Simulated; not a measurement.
# Si2GeN: one candidate of a structure search, part 2 of 2

Aim: relax a trial structure of Si2GeN and see where it ends.

DFT PBE, scalar-relativistic, plane waves, PAW. The steps go on from the part before.

### Step 4. Final relaxation

The end of the coarse run is made exact in the group found at a tolerance of 0.06 Å and reduced to its primitive cell.

Contents of input.yaml:

```yaml
crystal:
  lattice:
    - [4.7581589862, 0.0, 0.0]
    - [0.0, 4.7581589862, 0.0]
    - [0.0, 0.0, 2.5735479495]
  atoms:
    - { symbol: Si, position: [0.5, 0.0, 0.0] }
    - { symbol: Si, position: [0.0, 0.5, 0.0] }
    - { symbol: Ge, position: [0.0, 0.0, 0.0] }
    - { symbol: "N", position: [0.5, 0.5, 0.5] }
basis:
  ecutwfc: 420
kpoints:
  mp_grid: { grid: [10, 10, 18] }
hamiltonian:
  xc: pbe
scf:
  occupations: { method: gaussian, width: 0.1 }
output:
  forces: true
  stress: true
  eigenvalues: true
  write_density: true
  write_potential: true
  elf: true
  volumetric_format: npy
relax:
  adjacent_minimum: "off"
  f_tol: 0.01
  max_steps: 80
  cell: { stress_tol: 0.05 }
```

Started as:

```
$ dft run input.yaml --threads 1 --pin off --max-ram 2560MiB --backend cpu --events-out ev --progress --plain --runs-dir out
```

Output:

```text
Warning: RAYON_NUM_THREADS=1 ignored (pool sized by the plan → 1); use --threads N
Engine: dft, x86_64-unknown-linux-gnu
Pseudopotentials: kind: paw
Pseudopotential: Si, paw, valence charge 4, recommended cutoff 420 eV (normal), Si.paw
Pseudopotential: Ge, paw, valence charge 14, recommended cutoff 420 eV (normal), Ge.paw
Pseudopotential: N, paw, valence charge 5, recommended cutoff 420 eV (normal), N.paw
Functional definition: PBE
  parameter kappa = 0.804
  parameter beta = 0.06672455060314922
  exchange = pbe_x(kappa = kappa, mu = beta*pi^2/3)
  correlation = pbe_c(beta = beta)
Crystal: 4 atoms, lattice volume = 58.265 Å³
Basis set: ecut = 420 eV, 1113 PW (Γ), exchange–correlation on 64×64×36 points (8 copies of the dense FFT grid, shifted against one another)
Bands: 18, of which v1, the nominal top of the filled ones, is band 14 counted from 1 (13 counted from 0)
Symmetry: 16 space group operations
Space group: P4/mmm (ITA 123), of the structure as read, at distance tolerance 3.9e-5 Å
k-points: 210 of 1800
Non-local potential: Si, projectors of the file, l = 0: 2, l = 1: 2, l = 2: 2
Non-local potential: Ge, projectors of the file, l = 0: 2, l = 1: 2, l = 2: 3, l = 3: 1
Non-local potential: N, projectors of the file, l = 0: 2, l = 1: 2, l = 2: 1
PAW form: soft (Blöchl's): semilocal exchange-correlation on the pseudo side does not see the compensation charge
PAW one-centre angular grid: Si, 110 points (default); XC on 64 Gauss nodes
PAW one-centre angular grid: Ge, 590 points (default); XC on 64 Gauss nodes
PAW one-centre angular grid: N, 110 points (default); XC on 64 Gauss nodes
Initial density: superposition of atomic densities (neutral atoms: chi_scale 0, normalization atom), corrected by the library's trained network
Initial wavefunctions: pseudopotential atomic-orbital guess
Functional: x = pbe(κ = 0.804, μ = 0.2195149727645171), c = pbe(β = 0.06672455060314922)
SCF iter   1: F=—  HF=-5945.599860 eV  |F-HF|=—  |Δ(HF+E_count)|=         —  Δρ=5.43e-3  dr2=1.56e-2  ethr=1.77e-3  ⟨swp⟩=5.4  Hψ=19715  notcnv=0
preconditioner: auto → none  [metal: Δε(μ)=0.002 eV  Ē_g=15.468 eV  σ=0.100 eV  W_gap=0.01  n_scr=8 (ndim 8)  ℏωp=25.3 eV  f_vac=0.000  D(μ)=2.14/eV (n_scr^D=10)  sad-step TF]
SCF iter   2: F=—  HF=-5945.597917 eV  |F-HF|=—  |Δ(HF+E_count)|=   1.94e-3  Δρ=3.09e-3  dr2=7.38e-3  ethr=5.77e-5  ⟨swp⟩=1.1  Hψ=5498  notcnv=0
SCF iter   3: F=—  HF=-5945.597573 eV  |F-HF|=—  |Δ(HF+E_count)|=   3.44e-4  Δρ=1.36e-3  dr2=5.38e-4  ethr=2.73e-5  ⟨swp⟩=2.0  Hψ=5505  notcnv=0
SCF iter   4: F=—  HF=-5945.596860 eV  |F-HF|=—  |Δ(HF+E_count)|=   7.13e-4  Δρ=3.99e-4  dr2=3.05e-5  ethr=1.99e-6  ⟨swp⟩=2.0  Hψ=6107  notcnv=0
SCF iter   5: F=—  HF=-5945.596896 eV  |F-HF|=—  |Δ(HF+E_count)|=   3.63e-5  Δρ=7.71e-5  dr2=3.33e-6  ethr=1.13e-7  ⟨swp⟩=2.1  Hψ=6306  notcnv=0
SCF iter   6: F=—  HF=-5945.596895 eV  |F-HF|=—  |Δ(HF+E_count)|=   5.80e-7  Δρ=3.37e-5  dr2=3.93e-7  ethr=1.23e-8  ⟨swp⟩=2.2  Hψ=6517  notcnv=0
SCF iter   7: F=-5945.596895 eV  HF=-5945.596895 eV  |F-HF|=7.78e-8  |Δ(HF+E_count)|=   2.84e-7  Δρ=1.18e-5  dr2=4.89e-8  ethr=3.70e-10  ⟨swp⟩=9.2  Hψ=25072  notcnv=0
SCF 1 converged in 7 iterations: F = -5945.596895 eV  dr2 = 4.89e-8
relax step   1: F+E_penalty+E_count = -5945.59689499 eV  Δ(F+E_penalty+E_count) = +0.000e0 eV  max|allowed force component| = 4.497e-29 eV/Å  Δτ_max = 0.0000 Å  P = -0.019 GPa  Ω = 58.265 Å³  (7 SCF iters, dr2 threshold 1.00e-7 eV, accepted)
Crystal: 4 atoms, lattice volume = 58.150 Å³
Basis set: ecut = 420 eV, 1105 PW (Γ), exchange–correlation on 64×64×36 points (8 copies of the dense FFT grid, shifted against one another)
Initial density: handed on by an earlier stage of this run
Initial wavefunctions: those handed on with the density
iter 1 solved again at ethr=1.12e-5 eV; its pass at ethr=3.10e-3 eV (dr2=3.02e-3 eV) is discarded
SCF iter   1: F=—  HF=-5945.603449 eV  |F-HF|=—  |Δ(HF+E_count)|=         —  Δρ=1.70e-3  dr2=3.03e-3  ethr=1.12e-5  ⟨swp⟩=1.7  Hψ=22030  notcnv=0
preconditioner: auto → none  [metal: Δε(μ)=0.012 eV  Ē_g=15.442 eV  σ=0.100 eV  W_gap=0.07  n_scr=8 (ndim 8)  ℏωp=25.3 eV  f_vac=0.000  D(μ)=2.33/eV (n_scr^D=14)]
SCF iter   2: F=—  HF=-5945.602960 eV  |F-HF|=—  |Δ(HF+E_count)|=   4.89e-4  Δρ=5.95e-4  dr2=3.36e-4  ethr=1.12e-5  ⟨swp⟩=1.0  Hψ=3783  notcnv=0
SCF iter   3: F=—  HF=-5945.602947 eV  |F-HF|=—  |Δ(HF+E_count)|=   1.33e-5  Δρ=8.03e-5  dr2=5.85e-6  ethr=1.25e-6  ⟨swp⟩=1.1  Hψ=3798  notcnv=0
iter 4 did not close the SCF: its close was put off for the readings that it lacked (scf_convergence_deferred on its scf_iter line)
SCF iter   4: F=-5945.602947 eV  HF=-5945.602948 eV  |F-HF|=1.44e-7  |Δ(HF+E_count)|=   5.66e-7  Δρ=2.45e-5  dr2=2.92e-7  ethr=2.17e-8  ⟨swp⟩=2.8  Hψ=6748  notcnv=0
iter 5 did not close the SCF: its close was put off for the readings that it lacked (scf_convergence_deferred on its scf_iter line)
SCF iter   5: F=-5945.602948 eV  HF=-5945.602948 eV  |F-HF|=5.01e-9  |Δ(HF+E_count)|=   4.48e-8  Δρ=5.65e-6  dr2=8.54e-9  ethr=1.08e-9  ⟨swp⟩=2.0  Hψ=6566  notcnv=0
SCF iter   6: F=-5945.602948 eV  HF=-5945.602948 eV  |F-HF|=1.15e-9  |Δ(HF+E_count)|=   2.65e-9  Δρ=1.56e-6  dr2=5.28e-10  ethr=3.16e-11  ⟨swp⟩=4.9  Hψ=20377  notcnv=0
SCF 2 converged in 6 iterations: F = -5945.602948 eV  dr2 = 5.28e-10
relax step   2: F+E_penalty+E_count = -5945.60294763 eV  Δ(F+E_penalty+E_count) = -6.053e-3 eV  max|allowed force component| = 3.501e-30 eV/Å  Δτ_max = 0.0000 Å  P = +0.135 GPa  Ω = 58.150 Å³  energy of the carried Pulay correction = +9.004e-5 eV  (6 SCF iters, dr2 threshold 4.00e-7 eV, accepted)
Crystal: 4 atoms, lattice volume = 58.253 Å³
iter 1 solved again at ethr=2.35e-6 eV; its pass at ethr=3.10e-3 eV (dr2=6.35e-4 eV) is discarded
SCF iter   1: F=—  HF=-5945.604115 eV  |F-HF|=—  |Δ(HF+E_count)|=         —  Δρ=9.21e-4  dr2=6.61e-4  ethr=2.35e-6  ⟨swp⟩=2.0  Hψ=21854  notcnv=0
preconditioner: auto → none  [metal: Δε(μ)=0.014 eV  Ē_g=15.423 eV  σ=0.100 eV  W_gap=0.08  n_scr=8 (ndim 8)  ℏωp=25.3 eV  f_vac=0.000  D(μ)=2.40/eV (n_scr^D=14)]
SCF iter   2: F=—  HF=-5945.603986 eV  |F-HF|=—  |Δ(HF+E_count)|=   1.28e-4  Δρ=3.24e-4  dr2=8.03e-5  ethr=2.35e-6  ⟨swp⟩=1.0  Hψ=3782  notcnv=0
SCF iter   3: F=—  HF=-5945.604005 eV  |F-HF|=—  |Δ(HF+E_count)|=   1.91e-5  Δρ=4.00e-5  dr2=9.82e-7  ethr=2.98e-7  ⟨swp⟩=1.1  Hψ=3870  notcnv=0
iter 4 did not close the SCF: its close was put off for the readings that it lacked (scf_convergence_deferred on its scf_iter line)
SCF iter   4: F=-5945.604005 eV  HF=-5945.604006 eV  |F-HF|=1.44e-7  |Δ(HF+E_count)|=   2.04e-7  Δρ=1.11e-5  dr2=1.23e-7  ethr=3.64e-9  ⟨swp⟩=2.0  Hψ=6534  notcnv=0
iter 5 did not close the SCF: its close was put off for the readings that it lacked (scf_convergence_deferred on its scf_iter line)
SCF iter   5: F=-5945.604006 eV  HF=-5945.604006 eV  |F-HF|=1.83e-9  |Δ(HF+E_count)|=   3.04e-8  Δρ=3.04e-6  dr2=2.91e-9  ethr=4.56e-10  ⟨swp⟩=2.0  Hψ=6420  notcnv=0
SCF iter   6: F=-5945.604006 eV  HF=-5945.604006 eV  |F-HF|=6.46e-11  |Δ(HF+E_count)|=   2.28e-9  Δρ=5.87e-7  dr2=1.47e-10  ethr=1.08e-11  ⟨swp⟩=4.8  Hψ=19130  notcnv=0
SCF 3 converged in 6 iterations: F = -5945.604006 eV  dr2 = 1.47e-10
relax step   3: F+E_penalty+E_count = -5945.60400560 eV  Δ(F+E_penalty+E_count) = -1.058e-3 eV  max|allowed force component| = 3.229e-30 eV/Å  Δτ_max = 0.0000 Å  P = -0.038 GPa  Ω = 58.253 Å³  energy of the carried Pulay correction = -3.810e-5 eV  (6 SCF iters, dr2 threshold 4.00e-7 eV, accepted)
[... 12 lines left out ...]
relax step   4: F+E_penalty+E_count = -5945.60407175 eV  Δ(F+E_penalty+E_count) = -6.616e-5 eV  max|allowed force component| = 7.889e-31 eV/Å  Δτ_max = 0.0000 Å  P = +0.034 GPa  Ω = 58.215 Å³  energy of the carried Pulay correction = -1.167e-6 eV  (6 SCF iters, accepted)
[... 11 lines left out ...]
relax step   5: F+E_penalty+E_count = -5945.60418198 eV  Δ(F+E_penalty+E_count) = -1.102e-4 eV  max|allowed force component| = 2.884e-30 eV/Å  Δτ_max = 0.0000 Å  P = +0.036 GPa  Ω = 58.215 Å³  stress off target by 5.11e-2 GPa  SCF on the basis re-selected at this cell (its energy is not comparable with the rows above)  (6 SCF iters)
[... 15 lines left out ...]
relax step   6: F+E_penalty+E_count = -5945.60416168 eV  Δ(F+E_penalty+E_count) = +2.029e-5 eV  max|allowed force component| = 7.889e-30 eV/Å  Δτ_max = 0.0000 Å  P = -0.002 GPa  Ω = 58.237 Å³  energy of the carried Pulay correction = -2.448e-5 eV  (6 SCF iters, accepted)
Basis set: ecut = 420 eV, 1109 PW (Γ), exchange–correlation on 72×72×36 points (8 copies of the dense FFT grid, shifted against one another)
iter 1 solved again at ethr=2.49e-7 eV; its pass at ethr=3.10e-3 eV (dr2=6.72e-5 eV) is discarded
SCF iter   1: F=—  HF=-5945.604175 eV  |F-HF|=—  |Δ(HF+E_count)|=         —  Δρ=7.18e-5  dr2=6.29e-8  ethr=2.49e-7  ⟨swp⟩=2.8  Hψ=28787  notcnv=0
preconditioner: auto → none  [metal: Δε(μ)=0.011 eV  Ē_g=15.421 eV  σ=0.100 eV  W_gap=0.06  n_scr=8 (ndim 8)  ℏωp=25.3 eV  f_vac=0.000  D(μ)=2.41/eV (n_scr^D=14)]
SCF iter   2: F=—  HF=-5945.604183 eV  |F-HF|=—  |Δ(HF+E_count)|=   8.22e-6  Δρ=3.59e-5  dr2=1.58e-8  ethr=2.33e-10  ⟨swp⟩=2.0  Hψ=6260  notcnv=0
SCF iter   3: F=—  HF=-5945.604187 eV  |F-HF|=—  |Δ(HF+E_count)|=   3.97e-6  Δρ=1.64e-6  dr2=6.93e-10  ethr=5.86e-11  ⟨swp⟩=1.0  Hψ=3780  notcnv=0
SCF iter   4: F=—  HF=-5945.604187 eV  |F-HF|=—  |Δ(HF+E_count)|=   4.89e-9  Δρ=3.71e-7  dr2=5.04e-11  ethr=2.57e-12  ⟨swp⟩=2.8  Hψ=7017  notcnv=0
iter 5 did not close the SCF: its close was put off for the readings that it lacked (scf_convergence_deferred on its scf_iter line)
SCF iter   5: F=-5945.604187 eV  HF=-5945.604187 eV  |F-HF|=1.82e-12  |Δ(HF+E_count)|=  1.82e-11  Δρ=1.81e-7  dr2=1.09e-11  ethr=1.00e-12  ⟨swp⟩=1.0  Hψ=3780  notcnv=0
iter 6 did not close the SCF: its close was put off for the readings that it lacked (scf_convergence_deferred on its scf_iter line)
SCF iter   6: F=-5945.604187 eV  HF=-5945.604187 eV  |F-HF|=3.64e-12  |Δ(HF+E_count)|=  1.82e-12  Δρ=7.46e-8  dr2=1.39e-12  ethr=1.00e-12  ⟨swp⟩=1.0  Hψ=3780  notcnv=0
iter 7 did not close the SCF: its close was put off for the readings that it lacked (scf_convergence_deferred on its scf_iter line)
SCF iter   7: F=-5945.604187 eV  HF=-5945.604187 eV  |F-HF|=9.09e-13  |Δ(HF+E_count)|=  2.73e-12  Δρ=3.67e-9  dr2=6.37e-15  ethr=1.00e-12  ⟨swp⟩=1.0  Hψ=3780  notcnv=0
iter 8 did not close the SCF: its close was put off for the readings that it lacked (scf_convergence_deferred on its scf_iter line)
SCF iter   8: F=-5945.604187 eV  HF=-5945.604187 eV  |F-HF|=9.09e-13  |Δ(HF+E_count)|=  9.09e-13  Δρ=2.15e-9  dr2=1.46e-15  ethr=1.00e-12  ⟨swp⟩=1.0  Hψ=3780  notcnv=0
SCF iter   9: F=-5945.604187 eV  HF=-5945.604187 eV  |F-HF|=0.00e0  |Δ(HF+E_count)|=    0.00e0  Δρ=3.75e-10  dr2=6.15e-17  ethr=1.00e-12  ⟨swp⟩=1.9  Hψ=9312  notcnv=0
SCF 7 converged in 9 iterations: F = -5945.604187 eV  dr2 = 6.15e-17
relax step   7: F+E_penalty+E_count = -5945.60418734 eV  Δ(F+E_penalty+E_count) = -2.565e-5 eV  max|allowed force component| = 1.381e-30 eV/Å  Δτ_max = 0.0000 Å  P = -0.001 GPa  Ω = 58.237 Å³  stress off target by 7.51e-3 GPa  SCF on the basis re-selected at this cell (its energy is not comparable with the rows above)  (9 SCF iters)
basis re-selected at this cell: Δ(F+E_penalty+E_count) = -2.565e-5 eV, ΔP = +0.001 GPa vs the last step (what re-selecting the basis moved, of the pressure what is left beyond the Pulay correction that the steps carried, after the strain that the cell walked since its last selection, with what the two solves' SCF thresholds leave and, on support functions, any second-order correction that the steps lacked; it is no measure of the basis error at this ecutwfc). The dense FFT grid was sized anew with the basis: this SCF ran on 36×36×18 points, the steps before it on 32×32×18, so part of this shift can come from that change (see relax.cell in the input reference). This SCF's stress stands 7.51e-3 GPa from its target on what of the cell is left free (relax.cell.stress_tol is 5.00e-2 GPa) and its largest allowed force component is 1.38e-30 eV/Å (relax.f_tol is 1.00e-2 eV/Å): within both
SCF converged after 9 iterations
Free energy (F): -5945.604187 eV
Harris-Foulkes:  -5945.604187 eV  (|F-HF|=0.00e0)
Internal energy: -5945.592144 eV  (E = F + TS)
E sigma→0 (E₀):  -5945.598166 eV
Entropy (-TS):   -0.012043 eV (-3.011 meV/atom)
Fermi energy:    9.301417 eV
--- Per-component energies (eV) ---
  E_band       = -91.219137
  E_kinetic    = 311.740945
  E_local      = -2827.975331  (includes V_loc(G=0)·N_el)
  E_nonlocal   = 516.783841
  E_hartree    = 1236.849517
  E_xc         = -244.632839
  E_vxc        = -232.539450  (∫ρ·V_xc dr)
  E_paw        = -3169.109257  (= ΣΔE_a)
  E_vpaw       = -332.928539  (= ΣTr[D̂ρ^β])
  E_aug_tail   = 0.000362  (compensation charges beyond the density's cutoff)
  E_ewald      = -1769.249382
  E_smearing   = -0.012043  (= −TS)
  E_closure    = 0.000000  (closes the sum)
  Σ components = -5945.604187   (vs F -5945.604187, Δ=0.00e0)
--- Forces (eV/Å), atoms counted from 1 ---
  atom   1  Si    -0.00000000    -0.00000000     0.00000000
  atom   2  Si     0.00000000     0.00000000     0.00000000
  atom   3  Ge     0.00000000     0.00000000     0.00000000
  atom   4  N      0.00000000    -0.00000000     0.00000000
  max |Σ_I F_I| component: 7.89e-31 eV/Å
--- Stress (GPa, compression-positive) ---
        0.001756      -0.000000      -0.000000
       -0.000000       0.001756       0.000000
       -0.000000       0.000000      -0.007508
  P = ⅓ Tr σ = -0.0013 GPa (-0.013 kbar)
--- Band table (eV; the first three rows and the last of 210) ---
  k-point 0: bands = ["-15.4060", "-15.2384", "-15.1734", "-15.1124", "-15.1124", "-5.4540", "-2.5734", "1.2885", "2.8602", "2.8602", "5.0258", "6.5921", "6.5921", "10.8198", "12.6566", "14.0432", "14.0432", "17.3837"]
  k-point 1: bands = ["-15.3956", "-15.2377", "-15.1729", "-15.1167", "-15.1167", "-5.3972", "-2.5224", "1.3560", "2.9245", "2.9245", "5.0818", "6.6418", "6.6418", "10.6045", "12.7220", "14.0371", "14.0371", "15.8226"]
  k-point 2: bands = ["-15.3657", "-15.2357", "-15.1713", "-15.1290", "-15.1290", "-5.2282", "-2.3704", "1.5582", "3.1168", "3.1168", "5.2473", "6.7881", "6.7881", "10.0062", "12.9175", "14.0121", "14.0121", "14.0533"]
  k-point 209: bands = ["-15.2527", "-15.2527", "-15.2116", "-15.1562", "-15.0605", "-2.5347", "2.0193", "3.7789", "3.7789", "4.7159", "4.7159", "4.8251", "4.8506", "10.2493", "10.2493", "13.0535", "13.2381", "15.2401"]
--- Relaxed structure (5 steps of the walk, 5 accepted, 2 SCFs on fresh bases) ---
  F+E_penalty+E_count = -5945.60418734 eV   max|allowed force component| = 1.381e-30 eV/Å   (the final SCF, on the basis selected at the relaxed cell)
  cell:  # Å, volume = 58.2371 Å³
    - [4.788026802363649, -3.205893801381912e-33, -3.5456889969200873e-34]
    - [-3.442273067843251e-33, 4.788026802363649, 2.1274133981520523e-33]
    - [-6.392528898994669e-34, 1.1506552018190403e-33, 2.540307681586853]
  atoms:
    - { symbol: Si, position: [0.5, -1.3105904088532398e-36, -1.8270409161028333e-37] }
    - { symbol: Si, position: [2.1382016943683983e-36, 0.5, -5.4811227483079655e-37] }
    - { symbol: Ge, position: [-5.07399832464294e-35, -1.3501181120419541e-36, 4.0194900154263205e-37] }
    - { symbol: N, position: [0.5, 0.5, 0.5000000000000001] }
```

It took 5 min on 1 thread of Intel Xeon at 2.50GHz (Skylake/Cascade Lake), shared host; peak memory 0.51 GiB.

Step by step:

| step | E - E(step 1) (eV/cell) | largest force component (eV/Å) | pressure (GPa) | volume (Å³) |
| --- | --- | --- | --- | --- |
| 1 | 0.0000 | 0.0000 | -0.02 | 58.27 |
| 2 | -0.0061 | 0.0000 | 0.14 | 58.15 |
| 3 | -0.0071 | 0.0000 | -0.04 | 58.25 |
| 4 | -0.0072 | 0.0000 | 0.03 | 58.21 |
| 5 | -0.0073 | 0.0000 | 0.04 | 58.21 |
| 6 | -0.0073 | 0.0000 | 0.00 | 58.24 |
| 7 | -0.0073 | 0.0000 | 0.00 | 58.24 |

Step 1 is the start. Steps 5, 7 each repeat the geometry before them on a plane-wave basis chosen anew, so the energy can jump there without any move.

|  | before | after | change |
| --- | --- | --- | --- |
| a (Å) | 4.758 | 4.788 | +0.6 % |
| b (Å) | 4.758 | 4.788 | +0.6 % |
| c (Å) | 2.574 | 2.540 | -1.3 % |
| volume (Å³/atom) | 14.57 | 14.56 | 0.0 % |
| shortest distance (Å) | 2.379 | 2.394 | +0.6 % |
| space group (0.01 Å) | P4/mmm | P4/mmm | same |

Forces and stress were held to the start's 16 operations: a distortion of lower symmetry was not tested.

Density in a lattice plane of the grid's cell (edges 4.79 and 4.79 Å, at 0.000 of the third edge), which holds Si and Ge.

Values in e/Å³, 12 rows by 12 columns:
```
 9.92  2.76  0.59  0.40  0.42  0.30  0.17  0.30  0.42  0.40  0.59  2.76
 0.79  0.59  0.33  0.23  0.24  0.28  0.28  0.28  0.24  0.23  0.33  0.59
 0.47  0.40  0.23  0.13  0.12  0.15  0.17  0.15  0.12  0.13  0.23  0.40
 0.49  0.42  0.24  0.12  0.10  0.11  0.13  0.11  0.10  0.12  0.24  0.42
 0.22  0.30  0.28  0.15  0.11  0.14  0.16  0.14  0.11  0.15  0.28  0.30
 0.03  0.17  0.28  0.17  0.13  0.16  0.19  0.16  0.13  0.17  0.28  0.17
 0.22  0.30  0.28  0.15  0.11  0.14  0.16  0.14  0.11  0.15  0.28  0.30
 0.49  0.42  0.24  0.12  0.10  0.11  0.13  0.11  0.10  0.12  0.24  0.42
 0.47  0.40  0.23  0.13  0.12  0.15  0.17  0.15  0.12  0.13  0.23  0.40
 0.79  0.59  0.33  0.23  0.24  0.28  0.28  0.28  0.24  0.23  0.33  0.59
 9.92  2.76  0.59  0.40  0.42  0.30  0.17  0.30  0.42  0.40  0.59  2.76
56.56  9.92  0.79  0.47  0.49  0.22  0.03  0.22  0.49  0.47  0.79  9.92
```
Columns run along the first of these edges and rows up along the second, over one cell in 12 and 12 even steps from the bottom left corner. Atoms in the plane (fractional): Si at (0.50, 1.00), Si at (0.00, 0.50), Ge at (1.00, 1.00).

ELF in the same plane.

Ten even steps from '0' (0.01) to '9' (0.88):
```
000346899854545899864300
112446788754445788764421
344455667765556776655444
666554334555555543345566
888753212233333221235788
999753111111211111135799
998864211111111111246889
666664211111111111246666
654565321111111112356545
864455321111111112355446
654565321111111112356545
666664211111111111246666
998864211111111111246889
999753111111211111135799
888753212233333221235788
666554334555555543345566
344455667765556776655444
112446788754445788764421
000346899854545899864300
200246899856865899864200
```
Columns run along the first of these edges and rows up along the second, over one cell in 24 and 20 even steps from the bottom left corner. Atoms in the plane (fractional): Si at (0.50, 1.00), Si at (0.00, 0.50), Ge at (1.00, 1.00).

Both are smooth fields of the valence electrons: close to the nuclei they are not physical.

The highest ELF values outside the cores: 0.88 on the Si–Ge line, 1.0 Å from Si; 0.84 in the shell around N, 0.6 Å from N; 0.84 on the Si–Si line, 1.0 Å from Si.

### Step 5. A run with other settings

Contents of input.yaml:

```yaml
crystal:
  lattice:
    - [4.7880268024, 0.0, 0.0]
    - [0.0, 4.7880268024, 0.0]
    - [0.0, 0.0, 2.5403076816]
  atoms:
    - { symbol: si, position: [0.5, 0.0, 0.0] }
    - { symbol: Si, position: [0.0, 0.5, 0.0] }
    - { symbol: Ge, position: [0.0, 0.0, 0.0] }
    - { symbol: "N", position: [0.5, 0.5, 0.5] }
basis:
  ecutwfc: 420
kpoints:
  mp_grid: { grid: [10, 10, 18] }
hamiltonian:
  xc: pbe
scf:
  occupations: { method: gaussian, width: 0.1 }
  max_iter: 100
output:
  forces: true
  eigenvalues: true
  stress: true
```

Started as:

```
$ dft run input.yaml --threads 1 --pin off --max-ram 2560MiB --backend cpu --events-out ev --progress --plain --runs-dir out
```

Output:

```text
Error: YAML parse error: error: line 7 column 17: `si` is not an element symbol (H … Og, case-exact)
 --> <input>:7:17
  |
5 |     - [0.0, 0.0, 2.5403076816]
6 |   atoms:
7 |     - { symbol: si, position: [0.5, 0.0, 0.0] }
  |                 ^ `si` is not an element symbol (H … Og, case-exact)
8 |     - { symbol: Si, position: [0.0, 0.5, 0.0] }
9 |     - { symbol: Ge, position: [0.0, 0.0, 0.0] }
  |
```

Run time: 0.21 s. Hardware: 1 thread of Intel Xeon at 2.50GHz (Skylake/Cascade Lake), shared host; peak memory 0.025 GiB.

### Step 6. Reading the log

The run ended at the input check. It says: «line 7 column 17: `si` is not an element symbol (H … Og, case-exact)»

The element symbol can't be resolved, so no basis or potential can be found for that atom.

The cure: write the element's symbol correctly.

### Step 7. What came out

This closing draws on all 2 parts. Changes of volume or cell count from the first structure of part 1.

```
                                                              quantity                                                                      value
                                symmetry at the end (tolerance 0.05 Å)                                               space group P4/mmm (No. 123)
                                                     conventional cell  a = 4.788 Å, b = 4.788 Å, c = 2.540 Å, α = 90.00°, β = 90.00°, γ = 90.00°
                                                                volume                                                              14.56 Å³/atom
energy over the elements (uncorrected; H, N, O, F and Cl as molecules)                                                              +1.25 eV/atom
                                                       gap on the mesh                                                               none (metal)
```

**Reading.** The space group P4/mmm (No. 123) is kept, and the volume per atom grows by 10.0 % from the first guess. The formation energy is positive, so the separate elements lie lower. No finished test with a distortion of lower symmetry is shown, so the end may be a saddle point. Spin polarisation is off in the runs that give these values; a magnetic solution could lie lower.
